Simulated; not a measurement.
**Sn: convergence and cost**

This session on Sn sets out to relax the cell with several choices of functional.

Method: DFT r2SCAN, scalar-relativistic, plane waves, PAW for the base; runs at other levels say so in their headings and inputs.

1 further run of the same task is left out (set aside as unsound or not needed). Runs told in other sessions of the task aren't counted.

### 1 The starting structure

Symmetry: I4/mmm, No. 139, tetragonal system. Conventional cell: a = 3.182 Å, b = 3.182 Å, c = 5.831 Å, α = 90.00°, β = 90.00°, γ = 90.00°. Around Sn (site symmetry 4/mmm) lie 4 Sn at 3.18 Å.

Coordinates:

```
Sn
1.0
    -1.59075    1.59075    2.91565
     1.59075   -1.59075    2.91565
     1.59075    1.59075   -2.91565
Sn
1
Direct
  0.00000 0.00000 0.00000
```

The structure comes from the Crystallography Open Database; it is used as listed.

### 2 The base input

input.yaml

```yaml
crystal:
  lattice:
    - [-1.59075, 1.59075, 2.91565]
    - [1.59075, -1.59075, 2.91565]
    - [1.59075, 1.59075, -2.91565]
  atoms:
    - { symbol: Sn, position: [0.0, 0.0, 0.0] }
basis:
  ecutwfc: 500
kpoints:
  mp_grid: { grid: [18, 18, 18] }
hamiltonian:
  xc: r2scan
scf:
  occupations: { method: gaussian, width: 0.1 }
output:
  forces: true
  stress: true
  eigenvalues: true
  populations: true
```


### 3 Relaxing with functional LDA

input.yaml, as its differences from that of step 2:

```diff
@@ -8,3 +8,3 @@
 basis:
-  ecutwfc: 500
+  ecutwfc: 420
 kpoints:
@@ -12,3 +12,3 @@
 hamiltonian:
-  xc: r2scan
+  xc: lda
 scf:
@@ -19,2 +19,6 @@
   eigenvalues: true
-  populations: true
+relax:
+  adjacent_minimum: "off"
+  f_tol: 0.01
+  max_steps: 60
+  cell: { stress_tol: 0.05 }
```

Run with:

```bash
$ dft run input.yaml --threads 1 --pin off --max-ram 2560MiB --backend cpu --events-out ev --progress --plain --runs-dir out
```

What it wrote:

```text
Warning: RAYON_NUM_THREADS=1 ignored (pool sized by the plan → 1); use --threads N
Engine: dft, x86_64-unknown-linux-gnu
Pseudopotentials: kind: paw
Pseudopotential: Sn, paw, valence charge 14, recommended cutoff 420 eV (normal), Sn.paw
Functional definition: SPW92
  exchange = slater_x
  correlation = pw_c
Crystal: 1 atoms, lattice volume = 29.512 Å³
Basis set: ecut = 420 eV, 581 PW (Γ)
Bands: 11, of which v1, the nominal top of the filled ones, is band 7 counted from 1 (6 counted from 0)
Symmetry: 16 space group operations
Space group: I4/mmm (ITA 139), of the structure as read, at distance tolerance 3.1e-5 Å
k-points: 480 of 5832
Non-local potential: Sn, projectors of the file, l = 0: 2, l = 1: 2, l = 2: 2, l = 3: 2
PAW form: soft (Blöchl's): semilocal exchange-correlation on the pseudo side does not see the compensation charge
PAW frozen core: Sn, regenerated for the run's functional, and the local potential with it (the file was generated under x = pbe(κ = 0.804, μ = 0.2195149727645171), c = pbe(β = 0.06672455060314922))
PAW one-centre angular grid: Sn, 590 points (default); XC on 64 Gauss nodes
Initial density: superposition of atomic densities (neutral atoms: chi_scale 0, normalization atom), corrected by the library's trained network
Initial wavefunctions: pseudopotential atomic-orbital guess
Functional: x = slater, c = lda
SCF iter   1: F=—  HF=-5879.397012 eV  |F-HF|=—  |Δ(HF+E_count)|=         —  Δρ=6.46e-3  dr2=5.68e-3  ethr=1.77e-3  ⟨swp⟩=5.0  Hψ=31293  notcnv=0
preconditioner: auto → Kerker (q_TF=auto, 2.409 Å⁻¹)  [metal: Δε(μ)=0.023 eV  Ē_g=22.701 eV  σ=0.100 eV  W_gap=0.13  n_scr=10 (ndim 8)  ℏωp=25.6 eV  f_vac=0.000  D(μ)=0.60/eV (n_scr^D=0)]
SCF iter   2: F=—  HF=-5879.394359 eV  |F-HF|=—  |Δ(HF+E_count)|=   2.65e-3  Δρ=3.20e-3  dr2=1.52e-3  ethr=4.06e-5  ⟨swp⟩=2.0  Hψ=10405  notcnv=0
SCF iter   3: F=—  HF=-5879.393879 eV  |F-HF|=—  |Δ(HF+E_count)|=   4.80e-4  Δρ=5.12e-4  dr2=1.06e-4  ethr=1.08e-5  ⟨swp⟩=2.5  Hψ=8477  notcnv=0
SCF iter   4: F=—  HF=-5879.393851 eV  |F-HF|=—  |Δ(HF+E_count)|=   2.82e-5  Δρ=1.53e-4  dr2=4.05e-6  ethr=7.59e-7  ⟨swp⟩=2.1  Hψ=8145  notcnv=0
SCF iter   5: F=—  HF=-5879.393845 eV  |F-HF|=—  |Δ(HF+E_count)|=   5.68e-6  Δρ=8.64e-5  dr2=2.47e-6  ethr=2.89e-8  ⟨swp⟩=2.0  Hψ=8566  notcnv=0
SCF iter   6: F=—  HF=-5879.393844 eV  |F-HF|=—  |Δ(HF+E_count)|=   1.18e-6  Δρ=3.41e-5  dr2=4.09e-7  ethr=1.77e-8  ⟨swp⟩=2.1  Hψ=8581  notcnv=0
SCF iter   7: F=-5879.393844 eV  HF=-5879.393844 eV  |F-HF|=9.21e-9  |Δ(HF+E_count)|=   2.40e-7  Δρ=5.07e-6  dr2=8.47e-9  ethr=7.14e-10  ⟨swp⟩=6.4  Hψ=25580  notcnv=0
SCF 1 converged in 7 iterations: F = -5879.393844 eV  dr2 = 8.47e-9
relax step   1: F+E_penalty+E_count = -5879.39384393 eV  Δ(F+E_penalty+E_count) = +0.000e0 eV  max|allowed force component| = 0.000e0 eV/Å  Δτ_max = 0.0000 Å  P = -5.223 GPa  Ω = 29.512 Å³  (7 SCF iters, dr2 threshold 1.00e-7 eV, accepted)
Crystal: 1 atoms, lattice volume = 26.391 Å³
Basis set: ecut = 420 eV, 509 PW (Γ)
Initial density: handed on by an earlier stage of this run
Initial wavefunctions: those handed on with the density
iter 1 solved again at ethr=4.40e-6 eV; its pass at ethr=3.10e-3 eV (dr2=6.16e-4 eV) is discarded
SCF iter   1: F=—  HF=-5879.462196 eV  |F-HF|=—  |Δ(HF+E_count)|=         —  Δρ=1.70e-3  dr2=6.74e-4  ethr=4.40e-6  ⟨swp⟩=2.9  Hψ=51272  notcnv=0
preconditioner: auto → Kerker (q_TF=auto, 2.455 Å⁻¹)  [metal: Δε(μ)=0.019 eV  Ē_g=23.233 eV  σ=0.100 eV  W_gap=0.10  n_scr=10 (ndim 8)  ℏωp=27.0 eV  f_vac=0.000  D(μ)=0.60/eV (n_scr^D=0)]
SCF iter   2: F=—  HF=-5879.462082 eV  |F-HF|=—  |Δ(HF+E_count)|=   1.14e-4  Δρ=1.03e-3  dr2=2.29e-4  ethr=4.40e-6  ⟨swp⟩=2.0  Hψ=8488  notcnv=0
SCF iter   3: F=—  HF=-5879.462049 eV  |F-HF|=—  |Δ(HF+E_count)|=   3.23e-5  Δρ=2.25e-4  dr2=1.36e-5  ethr=1.64e-6  ⟨swp⟩=2.0  Hψ=8064  notcnv=0
SCF iter   4: F=—  HF=-5879.462047 eV  |F-HF|=—  |Δ(HF+E_count)|=   2.18e-6  Δρ=4.74e-5  dr2=5.42e-7  ethr=9.70e-8  ⟨swp⟩=2.0  Hψ=8144  notcnv=0
SCF iter   5: F=-5879.462047 eV  HF=-5879.462047 eV  |F-HF|=5.59e-9  |Δ(HF+E_count)|=   6.28e-8  Δρ=7.29e-6  dr2=1.91e-8  ethr=7.14e-10  ⟨swp⟩=5.5  Hψ=23955  notcnv=0
SCF 2 converged in 5 iterations: F = -5879.462047 eV  dr2 = 1.91e-8
relax step   2: F+E_penalty+E_count = -5879.46204721 eV  Δ(F+E_penalty+E_count) = -6.820e-2 eV  max|allowed force component| = 0.000e0 eV/Å  Δτ_max = 0.0000 Å  P = -0.694 GPa  Ω = 26.391 Å³  energy of the carried Pulay correction = +4.232e-4 eV  (5 SCF iters, dr2 threshold 1.00e-7 eV, accepted)
Crystal: 1 atoms, lattice volume = 25.640 Å³
Basis set: ecut = 420 eV, 501 PW (Γ)
iter 1 solved again at ethr=2.57e-6 eV; its pass at ethr=3.10e-3 eV (dr2=3.60e-4 eV) is discarded
SCF iter   1: F=—  HF=-5879.475286 eV  |F-HF|=—  |Δ(HF+E_count)|=         —  Δρ=1.04e-3  dr2=3.90e-4  ethr=2.57e-6  ⟨swp⟩=2.4  Hψ=49595  notcnv=0
preconditioner: auto → Kerker (q_TF=auto, 2.467 Å⁻¹)  [metal: Δε(μ)=0.011 eV  Ē_g=23.375 eV  σ=0.100 eV  W_gap=0.06  n_scr=10 (ndim 8)  ℏωp=27.4 eV  f_vac=0.000  D(μ)=0.59/eV (n_scr^D=0)]
SCF iter   2: F=—  HF=-5879.475210 eV  |F-HF|=—  |Δ(HF+E_count)|=   7.63e-5  Δρ=6.90e-4  dr2=1.77e-4  ethr=2.57e-6  ⟨swp⟩=1.0  Hψ=5280  notcnv=0
SCF iter   3: F=—  HF=-5879.475147 eV  |F-HF|=—  |Δ(HF+E_count)|=   6.29e-5  Δρ=6.26e-5  dr2=7.36e-7  ethr=1.26e-6  ⟨swp⟩=1.8  Hψ=5953  notcnv=0
SCF iter   4: F=—  HF=-5879.475147 eV  |F-HF|=—  |Δ(HF+E_count)|=   1.24e-7  Δρ=2.40e-5  dr2=1.17e-7  ethr=7.14e-10  ⟨swp⟩=6.6  Hψ=28976  notcnv=0
SCF iter   5: F=-5879.475147 eV  HF=-5879.475147 eV  |F-HF|=5.46e-10  |Δ(HF+E_count)|=   7.29e-9  Δρ=3.96e-6  dr2=4.43e-9  ethr=7.14e-10  ⟨swp⟩=4.0  Hψ=15028  notcnv=0
SCF 3 converged in 5 iterations: F = -5879.475147 eV  dr2 = 4.43e-9
relax step   3: F+E_penalty+E_count = -5879.47514721 eV  Δ(F+E_penalty+E_count) = -1.310e-2 eV  max|allowed force component| = 0.000e0 eV/Å  Δτ_max = 0.0000 Å  P = +0.622 GPa  Ω = 25.640 Å³  energy of the carried Pulay correction = +5.245e-4 eV  (5 SCF iters, dr2 threshold 1.00e-7 eV, accepted)
Crystal: 1 atoms, lattice volume = 25.288 Å³
iter 1 solved again at ethr=9.64e-6 eV; its pass at ethr=3.10e-3 eV (dr2=1.35e-3 eV) is discarded
SCF iter   1: F=—  HF=-5879.486457 eV  |F-HF|=—  |Δ(HF+E_count)|=         —  Δρ=2.18e-3  dr2=1.45e-3  ethr=9.64e-6  ⟨swp⟩=2.7  Hψ=49636  notcnv=0
preconditioner: auto → none  [metal: Δε(μ)=0.008 eV  Ē_g=23.411 eV  σ=0.100 eV  W_gap=0.04  n_scr=8 (ndim 8)  ℏωp=27.6 eV  f_vac=0.000  D(μ)=0.51/eV (n_scr^D=0)]
SCF iter   2: F=—  HF=-5879.486042 eV  |F-HF|=—  |Δ(HF+E_count)|=   4.14e-4  Δρ=8.84e-4  dr2=2.10e-4  ethr=9.64e-6  ⟨swp⟩=1.0  Hψ=5280  notcnv=0
SCF iter   3: F=—  HF=-5879.485988 eV  |F-HF|=—  |Δ(HF+E_count)|=   5.39e-5  Δρ=7.26e-5  dr2=7.71e-7  ethr=1.50e-6  ⟨swp⟩=1.7  Hψ=5752  notcnv=0
SCF iter   4: F=—  HF=-5879.485989 eV  |F-HF|=—  |Δ(HF+E_count)|=   5.72e-8  Δρ=2.58e-5  dr2=1.13e-7  ethr=7.14e-10  ⟨swp⟩=7.0  Hψ=29771  notcnv=0
SCF iter   5: F=-5879.485989 eV  HF=-5879.485989 eV  |F-HF|=6.18e-11  |Δ(HF+E_count)|=   4.99e-8  Δρ=1.61e-6  dr2=3.44e-10  ethr=7.14e-10  ⟨swp⟩=4.3  Hψ=17764  notcnv=0
SCF 4 converged in 5 iterations: F = -5879.485989 eV  dr2 = 3.44e-10
relax step   4: F+E_penalty+E_count = -5879.48598850 eV  Δ(F+E_penalty+E_count) = -1.084e-2 eV  max|allowed force component| = 0.000e0 eV/Å  Δτ_max = 0.0000 Å  P = +1.365 GPa  Ω = 25.288 Å³  energy of the carried Pulay correction = +5.607e-4 eV  (5 SCF iters, dr2 threshold 1.00e-7 eV, accepted)
Crystal: 1 atoms, lattice volume = 25.768 Å³
iter 1 solved again at ethr=4.75e-7 eV; its pass at ethr=3.10e-3 eV (dr2=6.65e-5 eV) is discarded
SCF iter   1: F=—  HF=-5879.488641 eV  |F-HF|=—  |Δ(HF+E_count)|=         —  Δρ=5.47e-4  dr2=7.79e-5  ethr=4.75e-7  ⟨swp⟩=2.6  Hψ=48729  notcnv=0
preconditioner: auto → none  [metal: Δε(μ)=0.033 eV  Ē_g=23.316 eV  σ=0.100 eV  W_gap=0.19  n_scr=8 (ndim 8)  ℏωp=27.4 eV  f_vac=0.000  D(μ)=0.51/eV (n_scr^D=0)]
SCF iter   2: F=—  HF=-5879.488621 eV  |F-HF|=—  |Δ(HF+E_count)|=   2.00e-5  Δρ=2.42e-4  dr2=1.09e-5  ethr=4.75e-7  ⟨swp⟩=2.0  Hψ=8557  notcnv=0
SCF iter   3: F=—  HF=-5879.488621 eV  |F-HF|=—  |Δ(HF+E_count)|=   7.60e-7  Δρ=4.07e-5  dr2=3.14e-7  ethr=7.79e-8  ⟨swp⟩=1.2  Hψ=5491  notcnv=0
SCF iter   4: F=-5879.488621 eV  HF=-5879.488621 eV  |F-HF|=1.75e-9  |Δ(HF+E_count)|=   3.58e-8  Δρ=7.92e-6  dr2=1.01e-8  ethr=7.14e-10  ⟨swp⟩=5.9  Hψ=27219  notcnv=0
SCF 5 converged in 4 iterations: F = -5879.488621 eV  dr2 = 1.01e-8
relax step   5: F+E_penalty+E_count = -5879.48862069 eV  Δ(F+E_penalty+E_count) = -2.632e-3 eV  max|allowed force component| = 0.000e0 eV/Å  Δτ_max = 0.0000 Å  P = +0.189 GPa  Ω = 25.768 Å³  energy of the carried Pulay correction = +4.861e-4 eV  (4 SCF iters, dr2 threshold 1.00e-7 eV, accepted)
Crystal: 1 atoms, lattice volume = 25.848 Å³
iter 1 solved again at ethr=3.86e-8 eV; its pass at ethr=3.10e-3 eV (dr2=5.40e-6 eV) is discarded
SCF iter   1: F=—  HF=-5879.488704 eV  |F-HF|=—  |Δ(HF+E_count)|=         —  Δρ=1.39e-4  dr2=5.22e-6  ethr=3.86e-8  ⟨swp⟩=3.0  Hψ=46962  notcnv=0
preconditioner: auto → none  [metal: Δε(μ)=0.038 eV  Ē_g=23.291 eV  σ=0.100 eV  W_gap=0.21  n_scr=8 (ndim 8)  ℏωp=27.3 eV  f_vac=0.000  D(μ)=0.52/eV (n_scr^D=0)]
SCF iter   2: F=—  HF=-5879.488702 eV  |F-HF|=—  |Δ(HF+E_count)|=   1.17e-6  Δρ=6.21e-5  dr2=8.20e-7  ethr=3.73e-8  ⟨swp⟩=1.3  Hψ=5906  notcnv=0
SCF iter   3: F=-5879.488702 eV  HF=-5879.488702 eV  |F-HF|=4.07e-9  |Δ(HF+E_count)|=   7.51e-8  Δρ=7.50e-6  dr2=1.09e-8  ethr=7.14e-10  ⟨swp⟩=3.3  Hψ=21454  notcnv=0
SCF 6 converged in 3 iterations: F = -5879.488702 eV  dr2 = 1.09e-8
relax step   6: F+E_penalty+E_count = -5879.48870231 eV  Δ(F+E_penalty+E_count) = -8.162e-5 eV  max|allowed force component| = 0.000e0 eV/Å  Δτ_max = 0.0000 Å  P = +0.003 GPa  Ω = 25.848 Å³  energy of the carried Pulay correction = +4.732e-4 eV  (3 SCF iters, dr2 threshold 1.00e-7 eV, accepted)
Initial wavefunctions: pseudopotential atomic-orbital guess (no wavefunctions were taken with the density)
iter 1 solved again at ethr=2.57e-7 eV; its pass at ethr=3.10e-3 eV (dr2=3.59e-5 eV) is discarded
SCF iter   1: F=—  HF=-5879.488379 eV  |F-HF|=—  |Δ(HF+E_count)|=         —  Δρ=6.80e-5  dr2=1.95e-7  ethr=2.57e-7  ⟨swp⟩=2.6  Hψ=43614  notcnv=0
preconditioner: auto → none  [metal: Δε(μ)=0.038 eV  Ē_g=23.290 eV  σ=0.100 eV  W_gap=0.21  n_scr=8 (ndim 8)  ℏωp=27.3 eV  f_vac=0.000  D(μ)=0.52/eV (n_scr^D=0)]
SCF iter   2: F=—  HF=-5879.488380 eV  |F-HF|=—  |Δ(HF+E_count)|=   4.10e-7  Δρ=3.15e-5  dr2=3.65e-8  ethr=1.39e-9  ⟨swp⟩=2.0  Hψ=8511  notcnv=0
SCF iter   3: F=—  HF=-5879.488380 eV  |F-HF|=—  |Δ(HF+E_count)|=   5.98e-8  Δρ=6.85e-6  dr2=1.53e-9  ethr=2.60e-10  ⟨swp⟩=1.8  Hψ=6436  notcnv=0
SCF iter   4: F=—  HF=-5879.488380 eV  |F-HF|=—  |Δ(HF+E_count)|=   3.52e-9  Δρ=4.73e-7  dr2=2.12e-11  ethr=1.09e-11  ⟨swp⟩=2.5  Hψ=8696  notcnv=0
SCF iter   5: F=-5879.488380 eV  HF=-5879.488380 eV  |F-HF|=1.82e-12  |Δ(HF+E_count)|=    0.00e0  Δρ=1.45e-8  dr2=3.47e-14  ethr=1.00e-12  ⟨swp⟩=5.0  Hψ=18298  notcnv=0
SCF 7 converged in 5 iterations: F = -5879.488380 eV  dr2 = 3.47e-14
relax step   7: F+E_penalty+E_count = -5879.48837988 eV  Δ(F+E_penalty+E_count) = +3.224e-4 eV  max|allowed force component| = 0.000e0 eV/Å  Δτ_max = 0.0000 Å  P = +0.004 GPa  Ω = 25.848 Å³  stress off target by 4.05e-2 GPa  SCF on the basis re-selected at this cell (its energy is not comparable with the rows above)  (5 SCF iters)
basis re-selected at this cell: Δ(F+E_penalty+E_count) = +3.224e-4 eV, ΔP = +0.001 GPa vs the last step (what re-selecting the basis moved, of the pressure what is left beyond the Pulay correction that the steps carried, after the strain that the cell walked since its last selection, with what the two solves' SCF thresholds leave and, on support functions, any second-order correction that the steps lacked; it is no measure of the basis error at this ecutwfc). The dense FFT grid was sized anew with the basis: this SCF ran on 24×24×24 points, the steps before it on 25×25×25, so part of this shift can come from that change (see relax.cell in the input reference). This SCF's stress stands 4.05e-2 GPa from its target on what of the cell is left free (relax.cell.stress_tol is 5.00e-2 GPa) and its largest allowed force component is 0.00e0 eV/Å (relax.f_tol is 1.00e-2 eV/Å): within both
SCF converged after 5 iterations
Free energy (F): -5879.488380 eV
Harris-Foulkes:  -5879.488380 eV  (|F-HF|=1.82e-12)
Internal energy: -5879.485761 eV  (E = F + TS)
E sigma→0 (E₀):  -5879.487071 eV
Entropy (-TS):   -0.002619 eV (-2.619 meV/atom)
Fermi energy:    11.381334 eV
--- Per-component energies (eV) ---
  E_band       = -74.492286
  E_kinetic    = 187.916457
  E_local      = -794.645972  (includes V_loc(G=0)·N_el)
  E_nonlocal   = -28.352675
  E_hartree    = 506.161013
  E_xc         = -379.900143
  E_vxc        = -99.573316  (∫ρ·V_xc dr)
  E_paw        = -3993.038632  (= ΣΔE_a)
  E_vpaw       = -352.158801  (= ΣTr[D̂ρ^β])
  E_aug_tail   = -0.000000  (compensation charges beyond the density's cutoff)
  E_ewald      = -1378.050707
  E_core_change = 0.424898  (= ΣΔE_core)
  E_smearing   = -0.002619  (= −TS)
  E_closure    = 0.000000  (closes the sum)
  Σ components = -5879.488380   (vs F -5879.488380, Δ=0.00e0)
--- Forces (eV/Å), atoms counted from 1 ---
  atom   1  Sn    -0.00000000     0.00000000    -0.00000000
  max |Σ_I F_I| component: 1.58e-30 eV/Å
--- Stress (GPa, compression-positive) ---
        0.025553       0.000000       0.000000
        0.000000       0.025553      -0.000000
        0.000000       0.000000      -0.040451
  P = ⅓ Tr σ = 0.0036 GPa (0.036 kbar)
--- Band table (eV; the first three rows and the last of 480) ---
  k-point 0: bands = ["-10.2190", "-10.1179", "-10.1179", "-10.1082", "-10.0143", "-0.2208", "19.3145", "19.3145", "19.3239", "22.2483", "23.3260"]
  k-point 1: bands = ["-10.2098", "-10.1216", "-10.1141", "-10.1052", "-10.0178", "-0.1259", "18.7421", "18.8836", "18.9486", "21.5365", "24.0205"]
  k-point 2: bands = ["-10.1832", "-10.1323", "-10.1029", "-10.0975", "-10.0274", "0.1592", "17.6060", "17.9283", "18.0809", "20.5111", "24.4798"]
  k-point 479: bands = ["-10.2933", "-10.1914", "-9.9655", "-9.9559", "-9.9559", "5.2246", "6.9222", "14.4428", "14.4428", "18.1609", "18.1653"]
--- Relaxed structure (6 steps of the walk, 6 accepted, 1 SCFs on fresh bases) ---
  F+E_penalty+E_count = -5879.48837988 eV   max|allowed force component| = 0.000e0 eV/Å   (the final SCF, on the basis selected at the relaxed cell)
  cell:  # Å, volume = 25.8481 Å³
    - [-1.5996150639196023, 1.5996150639196023, 2.525442382264022]
    - [1.5996150639196023, -1.5996150639196023, 2.525442382264022]
    - [1.5996150639196023, 1.5996150639196023, -2.525442382264022]
  atoms:
    - { symbol: Sn, position: [0.0, 0.0, 0.0] }
```

It took 2.2 min on 1 thread of AMD EPYC (Zen 3), shared host; peak memory 0.47 GiB.

Relaxation path:

```csv
step,energy from step 1 (eV/cell),largest force component (eV/Å),pressure (GPa),volume (Å³)
1,0.0000,0.0000,-5.22,29.51
2,-0.0682,0.0000,-0.69,26.39
3,-0.0813,0.0000,0.62,25.64
4,-0.0921,0.0000,1.36,25.29
5,-0.0948,0.0000,0.19,25.77
6,-0.0949,0.0000,0.00,25.85
7,-0.0945,0.0000,0.00,25.85
```

Step 1 is the start. Step 7 repeats the geometry before it on a plane-wave basis chosen anew for that cell, so its energy need not be comparable with the rows above.

Lengths and angles in the start's conventional setting:

|  | before | after | change |
| --- | --- | --- | --- |
| a (Å) | 3.182 | 3.199 | +0.6 % |
| b (Å) | 3.182 | 3.199 | +0.6 % |
| c (Å) | 5.831 | 5.051 | -13.4 % |
| volume (Å³/atom) | 29.51 | 25.85 | -12.4 % |
| shortest distance (Å) | 3.182 | 3.199 | +0.6 % |
| space group (0.01 Å) | I4/mmm | I4/mmm | same |

Forces and stress were held to the start's 16 operations: a distortion of lower symmetry was not tested.

Result: -5879.4871 eV/atom at zero smearing, volume 25.85 Å³/atom and no gap on the mesh.

[end of part 1 of 4]
